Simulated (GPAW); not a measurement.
Wanted: an ASE script for a GPAW 26.7.0 run.

- Task: band structure
- Functional: PBEsol
- Potentials or basis: PAW data sets generated in the run's folder for this functional
- Cutoff: 600 eV
- Basis: pw
- k mesh: 8 × 8 × 8
- Occupations: fermi-dirac, width 0.05 eV
- Spin: collinear spin, ferromagnetic start
- Starting moments: [0.6, 2.0, 2.0, 2.0] μB
- Hubbard terms: Co d U = 6 eV
- Maxiter: 150
- Band path: GXMGRX,MR
- Band points: 60

Crystal: Co3Ir.

```
CELL_PARAMETERS angstrom
3.58256 0.00000 0.00000
0.00000 3.58256 0.00000
0.00000 0.00000 3.58256
ATOMIC_POSITIONS crystal
Ir 0.00000 0.00000 0.00000
Co 0.50000 0.50000 0.00000
Co 0.50000 0.00000 0.50000
Co 0.00000 0.50000 0.50000
```

The cell comes from a database or a generator and needn't be the stable form of this composition.

These files were run (other wordings do the same):

run.py

```python
from ase import Atoms
from ase.dft.bandgap import bandgap
from ase.io import write
from ase.units import GPa
from gpaw import GPAW, PW, setup_paths

setup_paths.insert(0, '.')

atoms = Atoms(['Ir', 'Co', 'Co', 'Co'],
              cell=[[3.582561, 0.0, 0.0],
                    [0.0, 3.582561, 0.0],
                    [0.0, 0.0, 3.582561]],
              scaled_positions=[[0.0, 0.0, 0.0],
                                [0.5, 0.5, 0.0],
                                [0.5, 0.0, 0.5],
                                [0.0, 0.5, 0.5]],
              pbc=True)
atoms.set_initial_magnetic_moments([0.6, 2.0, 2.0, 2.0])

calc = GPAW(mode=PW(600),
            xc='PBEsol',
            kpts={'size': (8, 8, 8), 'gamma': True},
            occupations={'name': 'fermi-dirac', 'width': 0.05},
            setups={'Co': ':d,6.0'},
            nbands=41,
            convergence={'density': 1e-05, 'energy': 1e-05},
            maxiter=150,
            txt='gpaw.txt')
atoms.calc = calc
energy = atoms.get_potential_energy()
forces = atoms.get_forces()
stress = atoms.get_stress()
calc.write('gs.gpw')
write('result.traj', atoms)
print(f'Energy: {energy:.6f} eV')
print('Forces (eV/A):')
print(forces.round(4))
print('Stress (GPa):', (stress / GPa).round(3))
print('Moments:', calc.get_magnetic_moments().round(3))
print('Fermi level:', round(calc.get_fermi_level(), 4), 'eV')
print(f'Gap: {bandgap(calc)[0]:.4f} eV, direct: {bandgap(calc, direct=True)[0]:.4f} eV')

path = atoms.cell.bandpath('GXMGRX,MR', npoints=60, eps=1e-4)
bs_calc = calc.fixed_density(kpts=path, symmetry='off', nbands=57,
                             convergence={'bands': 'CBM+6.0', 'eigenstates': 1e-6}, txt='bands.txt')
bs = bs_calc.band_structure()
bs.write('bs.json')
print(f'Gap on the path: {bandgap(bs_calc)[0]:.4f} eV')
```

Potentials or basis: PAW data sets generated in the run's folder for this functional, pw.

Launch:

```bash
$ gpaw-setup -f PBEsol Co Ir
$ OMP_NUM_THREADS=1 python run.py
```

It gave:

```
Pressure                : 32.1 GPa
Band gap along the path : none (metal or under the smearing width)
Net moment              : 7.08 μB per cell
Site moments            : Ir +0.21; Co +2.34 μB
```

Caveat: the pressure on the cell as given is tens of GPa; spin-orbit coupling is left out, which moves the levels of the heavy elements; the U is typed as a test and isn't derived for this compound.

Run time: 7.3 min on 1 thread of Arm Neoverse V1, on a shared host, peak memory 0.46 GiB.
